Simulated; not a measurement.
**TaGe+ (singlet): one geometry, many settings**

Aim: run TaGe+ (singlet) at one geometry under a spread of methods and options, and see what each costs and gives.

Method: the settings change from run to run; program: unnamed code, Gaussian basis.

14 further runs of the same task are left out: 4 for a known fault of the program, 2 that didn't finish, 8 set aside as unsound or not needed.

## 1. What is computed

The geometry is a PBE0/def2-TZVP stationary point (not a proven minimum) of the parent state, kept for this charge and spin. No spin-orbit coupling is included. Elements past krypton take def2 core potentials. The filled d shell of Ge may be among the frozen orbitals whatever the setting's name suggests; the logs give the count.

2 atoms, charge 1, spin multiplicity 1.

Atoms are counted from 1 here; the program's logs count them from 0.

Bond lengths: Ta1–Ge2 2.510 Å.

Coordinates:

```xyz
2
GeTa
Ta    0.0000    0.0000    0.0000
Ge    0.0000    0.0000    2.5098
```

## 2. CCSDT(Q)/B/def2-SVP

File in.yaml:

```yaml
crystal:
  periodic: [false, false, false]
  atoms:
    - {symbol: Ta, position_ang: [0.000000, 0.000000, 0.000000]}
    - {symbol: Ge, position_ang: [0.000000, 0.000000, 2.509800]}
basis:
  gaussian: {orbitals: def2-SVP}
total_charge: 1
magnetization: {spin_polarized: false}
hamiltonian: {xc: {name: PBE0}, pseudopotentials: {relativity: none}}
correlation: {method: ccsdt_q_b, electrons: outside_noble_gas}
```

Launch:

```bash
$ dft run in.yaml --threads 1 --pin off --events-out ev --progress --plain --max-ram 2393MiB
```

The program printed (excerpt; [...] marks lines left out):

```text
Functional definition: PBE0
  name "PBE0"
  cite "Adamo & Barone, J. Chem. Phys. 110, 6158 (1999) doi:10.1063/1.478522"
  cite "Perdew, Burke & Ernzerhof, Phys. Rev. Lett. 77, 3865 (1996) doi:10.1103/PhysRevLett.77.3865"
  parent pbe
[...]
1073 factors; integrals over basis functions are off by at most 2.2e-7 eV
[...]
mean field -58042.36480171 eV, -2133.0175639349 hartree, gradient 7.5e-6 eV, S^2 0.000000; 9 other end points of the search recorded, 0 dependent functions left out; unrestricted orbitals would lower it
[...]
unrestricted determinant -57990.63710786 eV, -2131.1166062483 hartree, S^2 2.2697
18 core orbitals not correlated: weight in the atoms' cores, before any rotation towards them, 0.999 or more for the frozen orbitals, at most 0.000 for the correlated occupied ones
reference -57988.58079345 eV, -2131.0410380876 hartree; 4, 4 occupied and 42, 42 virtual orbitals, 1073 factors
second order -5.94031237 eV of doubles, -0.16905104 eV of singles
cycle   1  -4.94878801 eV  change     1.2e0 eV  update   2.6e-1
[...]
cycle  36  -6.31309737 eV  change   -5.8e-7 eV  update   5.0e-7
perturbative correction -0.11208553 eV, -0.0041190673 hartree
Total energy: -57995.00597635 eV, -2131.2771592040 hartree
```

Wall time 24 s (1 thread of Arm Neoverse V2, shared host); peak memory 0.29 GiB.

From the report: correlation -6.4252 eV; T1 0.028; largest double amplitude 0.21. The orbitals are Kohn-Sham ones, so correlation energy and T1 don't compare with those on Hartree-Fock orbitals.

## 3. CCSDT(Q)/def2-SVP

File in.yaml:

```yaml
crystal:
  periodic: [false, false, false]
  atoms:
    - {symbol: Ta, position_ang: [0.000000, 0.000000, 0.000000]}
    - {symbol: Ge, position_ang: [0.000000, 0.000000, 2.509800]}
basis:
  gaussian: {orbitals: def2-SVP, fitting: {mean_field: def2-universal-jkfit}}
total_charge: 1
magnetization: {spin_polarized: false}
hamiltonian: {xc: {name: r2SCAN}}
correlation: {method: ccsdt_q, electrons: outside_noble_gas}
accuracy: high
scf: {omitted_lower_state_checks: [cluster_reference]}
```

Launched as before.

The program printed (excerpt; [...] marks lines left out):

```text
Functional definition: r2SCAN
  name "r2SCAN"
  cite "Furness, Kaplan, Ning, Perdew & Sun, J. Phys. Chem. Lett. 11, 8208 (2020) doi:10.1021/acs.jpclett.0c02405"
  cite "Furness, Kaplan, Ning, Perdew & Sun, J. Phys. Chem. Lett. 11, 9248 (2020) doi:10.1021/acs.jpclett.0c03077"
  parent r2scan
[...]
493 factors; integrals over basis functions are off by at most 1.3e-2 eV
[...]
mean field -58050.29793777 eV, -2133.3091013078 hartree, gradient 5.1e-8 eV, S^2 0.000000; 11 other end points of the search recorded, 0 dependent functions left out; unrestricted orbitals would lower it
18 core orbitals not correlated: weight in the atoms' cores, before any rotation towards them, 0.999 or more for the frozen orbitals, at most 0.000 for the correlated occupied ones
reference -57988.37175728 eV, -2131.0333561499 hartree; 4, 4 occupied and 42, 42 virtual orbitals, 493 factors
second order -6.09747788 eV of doubles, -0.25492742 eV of singles
cycle   1  -4.98727169 eV  change     1.4e0 eV  update   2.7e-1
[...]
cycle  54  -6.42810133 eV  change  -1.6e-10 eV  update  4.2e-10
perturbative correction -0.12252476 eV, -0.0045027017 hartree
Total energy: -57994.92238336 eV, -2131.2740872183 hartree
Checks for a lower state left out: cluster_reference
```

Run time: 57 s. Hardware: 1 thread of Arm Neoverse V2, shared host; peak memory 0.39 GiB.

From the report: correlation -6.5506 eV; T1 0.030; largest double amplitude 0.21. The orbitals are Kohn-Sham ones, so correlation energy and T1 don't compare with those on Hartree-Fock orbitals.

## 4. BCCD on RHF/def2-SVP

File in.yaml:

```yaml
crystal:
  periodic: [false, false, false]
  atoms:
    - {symbol: Ta, position_ang: [0.000000, 0.000000, 0.000000]}
    - {symbol: Ge, position_ang: [0.000000, 0.000000, 2.509800]}
basis:
  gaussian: {orbitals: def2-SVP}
total_charge: 1
magnetization: {spin_polarized: false}
correlation: {method: bccd, electrons: valence, diis_vectors: 12}
accuracy: high
scf: {lower_state_search: light}
```

Launched as before.

The program printed (excerpt; [...] marks lines left out):

```text
Functional definition: HF
  name "HF"
  cite "Fock, Z. Phys. 61, 126 (1930) doi:10.1007/BF01340294"
  parent pbe
[...]
1160 factors; integrals over basis functions are off by at most 4.3e-9 eV
[...]
mean field -57989.08392986 eV, -2131.0595280095 hartree, gradient 3.2e-8 eV, S^2 0.000000; 24 other end points of the search recorded, 0 dependent functions left out; unrestricted orbitals would lower it
[...]
determinant -57989.08392986 eV, -2131.0595280095 hartree, with singles and doubles -58000.91444202 eV, -2131.4942913122 hartree
determinant -57989.07267229 eV, -2131.0591143015 hartree, with singles and doubles -58000.94688384 eV, -2131.4954835271 hartree
determinant -57988.92835404 eV, -2131.0538107037 hartree, with singles and doubles -58000.56983507 eV, -2131.4816272407 hartree
determinant -57988.04430263 eV, -2131.0213224135 hartree, with singles and doubles -57999.49653638 eV, -2131.4421842411 hartree
[...]
determinant -57989.07267229 eV, -2131.0591143015 hartree, with singles and doubles -58000.96946054 eV, -2131.4963132056 hartree
determinant -57988.92835404 eV, -2131.0538107037 hartree, with singles and doubles -58000.61675445 eV, -2131.4833514961 hartree
unrestricted determinant -57990.94999021 eV, -2131.1281044626 hartree, S^2 2.8094
9 core orbitals not correlated: weight in the atoms' cores, before any rotation towards them, 1.000 or more for the frozen orbitals, at most 0.000 for the correlated occupied ones
reference -57989.07267229 eV, -2131.0591143015 hartree; 13, 13 occupied and 42, 42 virtual orbitals, 1160 factors
second order -12.06898488 eV of doubles, -0.00000000 eV of singles
cycle   1  -11.62683725 eV  change    2.7e-1 eV  update   7.2e-2
[...]
cycle  29  -11.79380171 eV  change   -2.2e-9 eV  update   2.7e-9
WARN: the results are in doubt because among natural orbitals full CI differs from the method by -0.332 eV
Total energy: -58000.86647400 eV, -2131.4925285203 hartree
In doubt: among natural orbitals full CI differs from the method by -0.332 eV
```

Wall time 77 s (1 thread of Arm Neoverse V2, shared host).

From the report: correlation -11.7938 eV; largest double amplitude 0.14. Mind the lines of doubt at the end of the log.

## 5. The runs in one table

 † marks a result that the program doubts.

| level | correlated | functions | energy (eV) | time |
| --- | --- | --- | --- | --- |
| CCSDT(Q)/B/def2-SVP (on PBE0 orbitals) | outside noble gas | 64 | -57995.0060 | 24 s |
| CCSDT(Q)/def2-SVP (on r2SCAN orbitals) | outside noble gas | 64 | -57994.9224 | 57 s |
| BCCD on RHF/def2-SVP † | valence | 64 | -58000.8665 | 77 s |

## 6. Results

```
quantity                                         value
    runs                                             3
quickest  CCSDT(Q)/B/def2-SVP (on PBE0 orbitals), 24 s
 slowest                  BCCD on RHF/def2-SVP †, 77 s
```

In words: Total energies in different bases, with other cores or another treatment of relativity can't be set against each other. BCCD on RHF/def2-SVP † took 3 times as long as CCSDT(Q)/B/def2-SVP (on PBE0 orbitals); the jobs differ in more than the method.
